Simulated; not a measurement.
**WS2 (Tungstenite): lattice vibrations and screening**

This session takes WS2 (Tungstenite) and sets out to find the equilibrium cell, relax to small forces and stress and get the zone-centre modes.

Method: DFT r2SCAN+D3(BJ), scalar-relativistic, plane waves, PAW.

### Step 1. The structure to begin with

The structure is trigonal, space group R3m (No. 160). The conventional cell has a = 3.158 Å, b = 3.158 Å, c = 18.490 Å, α = 90.00°, β = 90.00°, γ = 120.00°. Around W (site symmetry 3m) lie 6 S at 2.39 to 2.42 Å. Around S (site symmetry 3m) lie 3 W at 2.39 Å. Around S (site symmetry 3m) lie 3 W at 2.42 Å.

Coordinates:

```
CELL_PARAMETERS angstrom
1.57900 0.91164 6.16333
-1.57900 0.91164 6.16333
0.00000 -1.82327 6.16333
ATOMIC_POSITIONS crystal
W 0.00000 0.00000 0.00000
S 0.24970 0.24970 0.24970
S 0.41900 0.41900 0.41900
```

Source of the structure: the Crystallography Open Database.

### Step 2. Quick check of gap, pressure and forces

File input.yaml:

```yaml
crystal:
  lattice:
    - [1.579, 0.9116360751, 6.1633333333]
    - [-1.579, 0.9116360751, 6.1633333333]
    - [0.0, -1.8232721501, 6.1633333333]
  atoms:
    - { symbol: W, position: [0.0, 0.0, 0.0] }
    - { symbol: S, position: [0.2497, 0.2497, 0.2497] }
    - { symbol: S, position: [0.419, 0.419, 0.419] }
basis:
  ecutwfc: 500
kpoints:
  mp_grid: { grid: [6, 6, 6] }
hamiltonian:
  xc: r2scan
  dispersion: d3bj
scf:
  occupations: { method: gaussian, width: 0.1 }
output:
  forces: true
  stress: true
  eigenvalues: true
```

Started as:

```
$ dft run input.yaml --threads 2 --pin off --max-ram 5120MiB --backend cpu --events-out ev --progress --plain --runs-dir out
```

The program printed, shortened:

```text
Warning: the engine holds no damping parameters fitted to this dispersion correction and functional, so the run takes those fitted to r2scan beside the three-body term, which d3bj leaves out (hamiltonian.dispersion, under Limitations)
Warning: RAYON_NUM_THREADS=2 ignored (pool sized by the plan → 2); use --threads N
[...]
Pseudopotentials: kind: paw
Pseudopotential: W, paw, valence charge 14, recommended cutoff 500 eV (meta_gga), W.paw
Pseudopotential: S, paw, valence charge 6, recommended cutoff 500 eV (meta_gga), S.paw
Functional definition: r2SCAN
[...]
Crystal: 3 atoms, lattice volume = 53.232 Å³
Basis set: ecut = 500 eV, 1349 PW (Γ), FFT grids on a1−a3, a2−a3, a3, exchange–correlation on 96×96×192 points (64 copies of the dense FFT grid, shifted against one another)
[...]
SCF converged after 8 iterations
Free energy (F): -12212.224778 eV
[...]
E sigma→0 (E₀):  -12212.224778 eV
Fermi energy:    12.195527 eV
[...]
--- Forces (eV/Å), atoms counted from 1 ---
  atom   1  W      0.00000000     0.00000000     0.61983385
  atom   2  S      0.00000000    -0.00000000    -0.26845918
  atom   3  S     -0.00000000    -0.00000000    -0.35138554
[...]
--- Stress (GPa, compression-positive) ---
        1.084061       0.000000       0.000000
        0.000000       1.084061      -0.000000
        0.000000      -0.000000      -0.071147
  P = ⅓ Tr σ = 0.6990 GPa (6.990 kbar)
--- Band table (eV; the first three rows and the last of 32) ---
  k-point 0: bands = ["-64.9204", "-28.5797", "-28.3913", "-28.3913", "-4.7873", "-2.7129", "3.6559", "7.8968", "7.8968", "9.1840", "9.1840", "9.9278", "10.3904", "13.9655", "13.9655", "14.2974", "14.2974"]
[...]
```

Run time: 6.4 s. Hardware: 2 threads of AMD EPYC (Zen 3), shared host; peak memory 0.48 GiB.

From the probe: pressure 0.7 GPa, largest force 0.62 eV/Å, gap on this mesh 1.13 eV. With stress or forces this large, a rough relaxation on a coarse mesh goes ahead of the careful one.

### Step 3. A loose first relaxation

input.yaml, as its differences from that of step 2:

```diff
@@ -12,3 +12,3 @@
 kpoints:
-  mp_grid: { grid: [6, 6, 6] }
+  mp_grid: { grid: [9, 9, 9] }
 hamiltonian:
@@ -22 +22,6 @@
   eigenvalues: true
+relax:
+  adjacent_minimum: "off"
+  f_tol: 0.05
+  max_steps: 80
+  cell: { stress_tol: 0.5 }
```

Started as:

```
$ dft run input.yaml --threads 2 --pin off --max-ram 5120MiB --backend cpu --events-out ev --progress --plain --runs-dir out
```

The program printed:

```text
Warning: the engine holds no damping parameters fitted to this dispersion correction and functional, so the run takes those fitted to r2scan beside the three-body term, which d3bj leaves out (hamiltonian.dispersion, under Limitations)
Warning: RAYON_NUM_THREADS=2 ignored (pool sized by the plan → 2); use --threads N
basis.fft_grid_basis auto: the FFT boxes are laid along the combinations [[1, 0, -1], [0, 1, -1], [0, 0, 1]] of the cell's own vectors, 3.158, 3.158 and 6.427 Å long. The dense box has 24×24×48 points. Along the cell's own vectors, as sized, it would have 48×48×48, 4.00 times as many. Of the 6 symmetry operations that the crystal satisfies within crystal.symmetry.tolerance (time reversal apart; of a slab, those that keep its plane) the dense box along the cell's own vectors carries 6, and the one as laid loses 4 of those. basis.fft_grid_basis: typed keeps the cell's own vectors: state it where this run's energies or levels are differenced outside the engine with another run's, or held beside a run that keeps those vectors.
Engine: dft, x86_64-unknown-linux-gnu
[... 4 set-up lines as earlier in the session ...]
  parameter k0 = 0.174
  parameter k1 = 0.065
  parameter a1 = 4.9479
  exchange = r2scan_x(k0 = k0, k1 = k1, a1 = a1)
  correlation = r2scan_c
Crystal: 3 atoms, lattice volume = 53.232 Å³
Basis set: ecut = 500 eV, 1349 PW (Γ), FFT grids on a1−a3, a2−a3, a3, exchange–correlation on 96×96×192 points (64 copies of the dense FFT grid, shifted against one another)
Bands: 17, of which v1, the nominal top of the filled ones, is band 13 counted from 1 (12 counted from 0)
Symmetry: 6 space group operations
Space group: R3m (ITA 160), of the structure as read, at distance tolerance 3.8e-5 Å
k-points: 85 of 729 (time reversal used)
Non-local potential: W, projectors of the file, l = 0: 3, l = 1: 2, l = 2: 2, l = 3: 1
Non-local potential: S, projectors of the file, l = 0: 2, l = 1: 2, l = 2: 2
PAW form: soft (Blöchl's): semilocal exchange-correlation on the pseudo side does not see the compensation charge
PAW frozen core: W, regenerated for the run's functional (the file was generated under x = pbe(κ = 0.804, μ = 0.2195149727645171), c = pbe(β = 0.06672455060314922))
PAW frozen core: S, regenerated for the run's functional (the file was generated under x = pbe(κ = 0.804, μ = 0.2195149727645171), c = pbe(β = 0.06672455060314922))
PAW one-centre angular grid: W, 590 points (default); XC on 160 Gauss nodes
PAW one-centre angular grid: S, 302 points (default); XC on 160 Gauss nodes
Initial density: superposition of atomic densities (neutral atoms: chi_scale 0, normalization atom), corrected by the library's trained network
Initial wavefunctions: pseudopotential atomic-orbital guess
Functional: x = r2scan, c = r2scan; τ floored in thin density (d = 2e-4 eV/Å³)
SCF iter   1: F=—  HF=-12212.150875 eV  |F-HF|=—  |Δ(HF+E_count)|=         —  Δρ=8.01e-3  dr2=2.16e-2  dr2_τ=8.45e-2  ethr=1.77e-3  ⟨swp⟩=5.8  Hψ=8331  notcnv=0
preconditioner: auto → none  [insulator: Δε(μ)=1.243 eV  Ē_g=9.309 eV  σ=0.100 eV  W_gap=1.00  n_scr=16 (ndim 8)  ℏωp=21.6 eV  f_vac=0.015  D(μ)=0.00/eV (n_scr^D=0)  ε∞_Penn≈6.4]
SCF iter   2: F=—  HF=-12212.226510 eV  |F-HF|=—  |Δ(HF+E_count)|=   7.56e-2  Δρ=5.74e-3  dr2=2.94e-2  dr2_τ=2.35e-3  ethr=8.30e-5  ⟨swp⟩=2.0  Hψ=3230  notcnv=0
SCF iter   3: F=—  HF=-12212.225382 eV  |F-HF|=—  |Δ(HF+E_count)|=   1.13e-3  Δρ=3.69e-3  dr2=9.89e-3  dr2_τ=7.01e-4  ethr=8.30e-5  ⟨swp⟩=2.0  Hψ=2282  notcnv=0
SCF iter   4: F=—  HF=-12212.225643 eV  |F-HF|=—  |Δ(HF+E_count)|=   2.61e-4  Δρ=1.70e-3  dr2=6.47e-4  dr2_τ=5.46e-5  ethr=3.80e-5  ⟨swp⟩=2.1  Hψ=1861  notcnv=0
SCF iter   5: F=—  HF=-12212.226310 eV  |F-HF|=—  |Δ(HF+E_count)|=   6.67e-4  Δρ=5.05e-4  dr2=1.39e-4  dr2_τ=7.35e-6  ethr=2.49e-6  ⟨swp⟩=2.7  Hψ=2340  notcnv=0
SCF iter   6: F=—  HF=-12212.226333 eV  |F-HF|=—  |Δ(HF+E_count)|=   2.35e-5  Δρ=1.43e-4  dr2=1.45e-5  dr2_τ=6.23e-7  ethr=5.33e-7  ⟨swp⟩=2.2  Hψ=2029  notcnv=0
SCF iter   7: F=—  HF=-12212.226327 eV  |F-HF|=—  |Δ(HF+E_count)|=   6.14e-6  Δρ=4.58e-5  dr2=4.45e-7  dr2_τ=4.61e-8  ethr=5.60e-8  ⟨swp⟩=2.1  Hψ=2135  notcnv=0
SCF iter   8: F=-12212.226328 eV  HF=-12212.226328 eV  |F-HF|=2.82e-8  |Δ(HF+E_count)|=   6.61e-7  Δρ=1.15e-5  dr2=3.18e-8  dr2_τ=2.17e-9  ethr=3.85e-10  ⟨swp⟩=7.7  Hψ=7872  notcnv=0
SCF 1 converged in 8 iterations: F = -12212.226328 eV  dr2 = 3.18e-8
relax step   1: F+E_penalty+E_count = -12212.22632780 eV  Δ(F+E_penalty+E_count) = +0.000e0 eV  max|allowed force component| = 6.213e-1 eV/Å  Δτ_max = 0.0000 Å  P = +0.697 GPa  Ω = 53.232 Å³  (8 SCF iters, dr2 threshold 1.00e-7 eV, accepted)
Crystal: 3 atoms, lattice volume = 54.860 Å³
Basis set: ecut = 500 eV, 1397 PW (Γ), FFT grids on a1−a3, a2−a3, a3, exchange–correlation on 96×96×192 points (64 copies of the dense FFT grid, shifted against one another)
Initial density: handed on by an earlier stage of this run
Initial wavefunctions: those handed on with the density
iter 1 solved again at ethr=5.81e-5 eV; its pass at ethr=3.10e-3 eV (dr2=1.51e-2 eV) is discarded
SCF iter   1: F=—  HF=-12212.183974 eV  |F-HF|=—  |Δ(HF+E_count)|=         —  Δρ=3.24e-3  dr2=1.46e-2  dr2_τ=6.02e-2  ethr=5.81e-5  ⟨swp⟩=1.2  Hψ=8635  notcnv=0
preconditioner: auto → none  [insulator: Δε(μ)=1.078 eV  Ē_g=9.273 eV  σ=0.100 eV  W_gap=1.00  n_scr=16 (ndim 8)  ℏωp=21.3 eV  f_vac=0.024  D(μ)=0.00/eV (n_scr^D=0)  ε∞_Penn≈6.3]
SCF iter   2: F=—  HF=-12212.231097 eV  |F-HF|=—  |Δ(HF+E_count)|=   4.71e-2  Δρ=4.82e-3  dr2=4.09e-2  dr2_τ=1.80e-3  ethr=5.61e-5  ⟨swp⟩=2.3  Hψ=2871  notcnv=0  recentre
SCF iter   3: F=—  HF=-12212.224453 eV  |F-HF|=—  |Δ(HF+E_count)|=   6.64e-3  Δρ=1.85e-3  dr2=1.42e-3  dr2_τ=6.43e-5  ethr=5.61e-5  ⟨swp⟩=2.0  Hψ=2038  notcnv=0
SCF iter   4: F=—  HF=-12212.224686 eV  |F-HF|=—  |Δ(HF+E_count)|=   2.33e-4  Δρ=7.28e-4  dr2=6.86e-4  dr2_τ=4.17e-5  ethr=5.47e-6  ⟨swp⟩=2.2  Hψ=2460  notcnv=0
SCF iter   5: F=—  HF=-12212.224585 eV  |F-HF|=—  |Δ(HF+E_count)|=   1.00e-4  Δρ=2.71e-4  dr2=5.53e-5  dr2_τ=2.02e-6  ethr=2.64e-6  ⟨swp⟩=2.9  Hψ=2030  notcnv=0
SCF iter   6: F=—  HF=-12212.224596 eV  |F-HF|=—  |Δ(HF+E_count)|=   1.04e-5  Δρ=1.52e-4  dr2=4.90e-5  dr2_τ=1.68e-6  ethr=2.13e-7  ⟨swp⟩=2.0  Hψ=2179  notcnv=0
SCF iter   7: F=—  HF=-12212.224586 eV  |F-HF|=—  |Δ(HF+E_count)|=   9.88e-6  Δρ=3.81e-5  dr2=5.30e-7  dr2_τ=2.37e-8  ethr=1.89e-7  ⟨swp⟩=2.0  Hψ=1902  notcnv=0
SCF iter   8: F=-12212.224586 eV  HF=-12212.224586 eV  |F-HF|=3.21e-9  |Δ(HF+E_count)|=   1.95e-7  Δρ=6.39e-6  dr2=1.54e-8  dr2_τ=1.76e-9  ethr=1.15e-9  ⟨swp⟩=7.1  Hψ=7410  notcnv=0
SCF 2 converged in 8 iterations: F = -12212.224586 eV  dr2 = 1.54e-8
relax step   2: F+E_penalty+E_count = -12212.22458603 eV  Δ(F+E_penalty+E_count) = +1.742e-3 eV  max|allowed force component| = 3.132e-1 eV/Å  Δτ_max = 0.0434 Å  P = -0.616 GPa  Ω = 54.860 Å³  energy of the carried Pulay correction = -4.449e-4 eV  (8 SCF iters, dr2 threshold 3.00e-7 eV, rejected (line search))
Crystal: 3 atoms, lattice volume = 53.835 Å³
Basis set: ecut = 500 eV, 1373 PW (Γ), FFT grids on a1−a3, a2−a3, a3, exchange–correlation on 96×96×192 points (64 copies of the dense FFT grid, shifted against one another)
iter 1 solved again at ethr=2.31e-5 eV; its pass at ethr=3.10e-3 eV (dr2=6.00e-3 eV) is discarded
SCF iter   1: F=—  HF=-12212.225103 eV  |F-HF|=—  |Δ(HF+E_count)|=         —  Δρ=1.95e-3  dr2=5.47e-3  dr2_τ=1.25e-2  ethr=2.31e-5  ⟨swp⟩=2.0  Hψ=8535  notcnv=0
preconditioner: auto → none  [insulator: Δε(μ)=1.192 eV  Ē_g=9.302 eV  σ=0.100 eV  W_gap=1.00  n_scr=16 (ndim 8)  ℏωp=21.5 eV  f_vac=0.015  D(μ)=0.00/eV (n_scr^D=0)  ε∞_Penn≈6.3]
SCF iter   2: F=—  HF=-12212.236180 eV  |F-HF|=—  |Δ(HF+E_count)|=   1.11e-2  Δρ=3.00e-3  dr2=1.60e-2  dr2_τ=6.79e-4  ethr=2.10e-5  ⟨swp⟩=2.6  Hψ=3012  notcnv=0  recentre
SCF iter   3: F=—  HF=-12212.233613 eV  |F-HF|=—  |Δ(HF+E_count)|=   2.57e-3  Δρ=1.14e-3  dr2=5.35e-4  dr2_τ=2.38e-5  ethr=2.10e-5  ⟨swp⟩=2.0  Hψ=2038  notcnv=0
SCF iter   4: F=—  HF=-12212.233690 eV  |F-HF|=—  |Δ(HF+E_count)|=   7.74e-5  Δρ=4.13e-4  dr2=2.57e-4  dr2_τ=1.01e-5  ethr=2.06e-6  ⟨swp⟩=2.2  Hψ=2193  notcnv=0
SCF iter   5: F=—  HF=-12212.233659 eV  |F-HF|=—  |Δ(HF+E_count)|=   3.17e-5  Δρ=1.01e-4  dr2=2.97e-6  dr2_τ=5.36e-7  ethr=9.90e-7  ⟨swp⟩=2.3  Hψ=1928  notcnv=0
SCF iter   6: F=—  HF=-12212.233658 eV  |F-HF|=—  |Δ(HF+E_count)|=   2.36e-7  Δρ=3.55e-5  dr2=2.00e-6  dr2_τ=6.21e-8  ethr=1.14e-8  ⟨swp⟩=2.1  Hψ=2237  notcnv=0
SCF iter   7: F=—  HF=-12212.233658 eV  |F-HF|=—  |Δ(HF+E_count)|=   3.24e-7  Δρ=2.16e-5  dr2=3.09e-7  dr2_τ=1.03e-8  ethr=7.70e-9  ⟨swp⟩=2.0  Hψ=1952  notcnv=0
SCF iter   8: F=—  HF=-12212.233658 eV  |F-HF|=—  |Δ(HF+E_count)|=   1.58e-8  Δρ=3.48e-6  dr2=3.55e-9  dr2_τ=3.57e-10  ethr=1.19e-9  ⟨swp⟩=2.2  Hψ=2076  notcnv=0
SCF iter   9: F=-12212.233658 eV  HF=-12212.233658 eV  |F-HF|=2.84e-10  |Δ(HF+E_count)|=   3.06e-9  Δρ=9.20e-7  dr2=5.96e-10  dr2_τ=5.48e-11  ethr=1.15e-11  ⟨swp⟩=5.6  Hψ=6036  notcnv=0
SCF 3 converged in 9 iterations: F = -12212.233658 eV  dr2 = 5.96e-10
relax step   3: F+E_penalty+E_count = -12212.23365805 eV  Δ(F+E_penalty+E_count) = -7.330e-3 eV  max|allowed force component| = 3.745e-2 eV/Å  Δτ_max = 0.0176 Å  P = +0.005 GPa  Ω = 53.835 Å³  energy of the carried Pulay correction = -1.664e-4 eV  (9 SCF iters, accepted)
Initial wavefunctions: pseudopotential atomic-orbital guess (no wavefunctions were taken with the density)
iter 1 solved again at ethr=3.98e-7 eV; its pass at ethr=3.10e-3 eV (dr2=1.03e-4 eV) is discarded
SCF iter   1: F=—  HF=-12212.233815 eV  |F-HF|=—  |Δ(HF+E_count)|=         —  Δρ=4.00e-5  dr2=3.85e-8  dr2_τ=3.31e-7  ethr=3.98e-7  ⟨swp⟩=3.1  Hψ=12444  notcnv=0
eigensolver tolerance schedule: the retry pair's looser diagonalisation over-reported the residual by 2685.54 of it (diagonalisation noise at 0.53 of the residual, at the tolerance the schedule requests for it); recorded, not acted on — ethr = c·dr2/N_el stays at c = 1.0e-1
preconditioner: auto → none  [insulator: Δε(μ)=1.225 eV  Ē_g=9.304 eV  σ=0.100 eV  W_gap=1.00  n_scr=16 (ndim 8)  ℏωp=21.5 eV  f_vac=0.016  D(μ)=0.00/eV (n_scr^D=0)  ε∞_Penn≈6.3]
SCF iter   2: F=—  HF=-12212.233820 eV  |F-HF|=—  |Δ(HF+E_count)|=   4.93e-6  Δρ=2.00e-5  dr2=1.25e-8  dr2_τ=7.12e-8  ethr=1.48e-10  ⟨swp⟩=3.4  Hψ=3354  notcnv=0
SCF iter   3: F=—  HF=-12212.233821 eV  |F-HF|=—  |Δ(HF+E_count)|=   8.26e-7  Δρ=6.66e-6  dr2=6.32e-8  dr2_τ=4.31e-9  ethr=4.82e-11  ⟨swp⟩=2.3  Hψ=2399  notcnv=0  recentre
SCF iter   4: F=-12212.233821 eV  HF=-12212.233821 eV  |F-HF|=7.89e-10  |Δ(HF+E_count)|=   2.17e-8  Δρ=8.10e-7  dr2=9.83e-11  dr2_τ=1.63e-10  ethr=1.15e-11  ⟨swp⟩=4.4  Hψ=6942  notcnv=0
SCF 4 converged in 4 iterations: F = -12212.233821 eV  dr2 = 9.83e-11
relax step   4: F+E_penalty+E_count = -12212.23382057 eV  Δ(F+E_penalty+E_count) = -1.625e-4 eV  max|allowed force component| = 3.746e-2 eV/Å  Δτ_max = 0.0000 Å  P = +0.006 GPa  Ω = 53.835 Å³  stress off target by 1.75e-1 GPa  SCF on the basis re-selected at this cell (its energy is not comparable with the rows above)  (4 SCF iters)
basis re-selected at this cell: Δ(F+E_penalty+E_count) = -1.625e-4 eV, ΔP = +0.001 GPa vs the last step (what re-selecting the basis moved, of the pressure what is left beyond the Pulay correction that the steps carried, after the strain that the cell walked since its last selection, with what the two solves' SCF thresholds leave and, on support functions, any second-order correction that the steps lacked; it is no measure of the basis error at this ecutwfc). This SCF's stress stands 1.75e-1 GPa from its target on what of the cell is left free (relax.cell.stress_tol is 5.00e-1 GPa) and its largest allowed force component is 3.75e-2 eV/Å (relax.f_tol is 5.00e-2 eV/Å): within both
SCF converged after 4 iterations
Free energy (F): -12212.233821 eV
Harris-Foulkes:  -12212.233821 eV  (|F-HF|=7.89e-10)
Internal energy: -12212.233821 eV  (E = F + TS)
E sigma→0 (E₀):  -12212.233821 eV
Fermi energy:    12.058456 eV
--- Per-component energies (eV) ---
  E_band       = -211.880669
  E_kinetic    = 667.355927
  E_local      = -1780.216261  (includes V_loc(G=0)·N_el)
  E_nonlocal   = 57.822760
  E_hartree    = 707.458898
  E_xc         = -433.640852
  E_vxc        = -450.380918  (∫ρ·V_xc dr)
  E_paw        = -9812.235824  (= ΣΔE_a)
  E_vpaw       = -143.628375  (= ΣTr[D̂ρ^β])
  E_aug_tail   = -0.000047  (compensation charges beyond the density's cutoff)
  E_vtau       = 22.248781  (kinetic-family band-sum trace: ∫τ·v_τ [+ j·A + Jᵃ·Aᵃ] dr)
  E_ewald      = -1617.369085
  E_disp       = -0.601855  (pairwise vdW)
  E_core_change = -0.807482  (= ΣΔE_core)
  E_smearing   = -0.000000  (= −TS)
  E_closure    = 0.000000  (closes the sum)
  Σ components = -12212.233821   (vs F -12212.233821, Δ=0.00e0)
--- Forces (eV/Å), atoms counted from 1 ---
  atom   1  W      0.00000000     0.00000000     0.03746109
  atom   2  S     -0.00000000    -0.00000000    -0.03064722
  atom   3  S      0.00000000    -0.00000000    -0.00681088
  max |Σ_I F_I| component: 2.99e-6 eV/Å
--- Stress (GPa, compression-positive) ---
       -0.079003       0.000000       0.000000
        0.000000      -0.079003       0.000000
        0.000000       0.000000       0.175224
  P = ⅓ Tr σ = 0.0057 GPa (0.057 kbar)
--- Band table (eV; the first three rows and the last of 85) ---
  k-point 0: bands = ["-65.1229", "-28.7707", "-28.6011", "-28.6011", "-4.9344", "-2.8681", "3.5353", "7.6743", "7.6743", "8.9458", "8.9458", "9.7750", "10.2467", "13.7833", "13.7833", "14.0667", "14.0667"]
  k-point 1: bands = ["-65.1206", "-28.7624", "-28.6457", "-28.6114", "-4.7188", "-2.8081", "3.7969", "7.1634", "7.8821", "8.2386", "8.6253", "9.9028", "10.2892", "13.4945", "13.8074", "13.8841", "14.1625"]
  k-point 2: bands = ["-65.1147", "-28.7570", "-28.7415", "-28.6374", "-4.1292", "-2.6445", "4.4230", "6.1563", "7.1415", "7.9776", "8.4180", "9.5652", "9.9394", "12.9505", "13.6031", "14.3237", "14.8437"]
  k-point 84: bands = ["-65.1206", "-28.7625", "-28.6457", "-28.6114", "-4.5104", "-3.1885", "4.8051", "7.1394", "7.1620", "7.8607", "8.6629", "9.0053", "11.0667", "13.7326", "13.7414", "13.8561", "14.2693"]
--- Relaxed structure (3 steps of the walk, 2 accepted, 1 SCFs on fresh bases) ---
  F+E_penalty+E_count = -12212.23382057 eV   max|allowed force component| = 3.746e-2 eV/Å   (the final SCF, on the basis selected at the relaxed cell)
  cell:  # Å, volume = 53.8347 Å³
    - [1.5852902465324439, 0.9152677505959175, 6.183784542272758]
    - [-1.5852902465324439, 0.9152677505959175, 6.183784542272758]
    - [-3.909519878773157e-34, -1.8305355011416686, 6.1837845422801845]
  atoms:
    - { symbol: W, position: [0.0006243323713955431, 0.0006243323713955431, 0.0006243323713955432] }
    - { symbol: S, position: [0.25002887732422796, 0.25002887732422796, 0.2500288773242279] }
    - { symbol: S, position: [0.4180467903043764, 0.4180467903043764, 0.4180467903043764] }
```

It took 57 s on 2 threads of AMD EPYC (Zen 3), shared host; peak memory 0.58 GiB.

Relaxation path:

```csv
step,energy from step 1 (eV/cell),largest force component (eV/Å),pressure (GPa),volume (Å³)
1,0.0000,0.6213,0.70,53.23
2,0.0017,0.3132,-0.62,54.86
3,-0.0073,0.0375,0.00,53.83
4,-0.0075,0.0375,0.01,53.83
```

Step 1 is the start. Step 4 repeats the geometry before it on a plane-wave basis chosen anew for that cell, so its energy need not be comparable with the rows above. Step 2 was tried and not accepted.

Lengths and angles in the start's conventional setting:

|  | before | after | change |
| --- | --- | --- | --- |
| a (Å) | 3.158 | 3.171 | +0.4 % |
| b (Å) | 3.158 | 3.171 | +0.4 % |
| c (Å) | 18.490 | 18.551 | +0.3 % |
| volume (Å³/atom) | 17.74 | 17.94 | +1.1 % |
| shortest distance (Å) | 2.391 | 2.403 | +0.5 % |
| space group (0.01 Å) | R3m | R3m | same |

Forces and stress were held to the start's 6 operations: a distortion of lower symmetry was not tested.

(Part 1 of 4 ends here.)
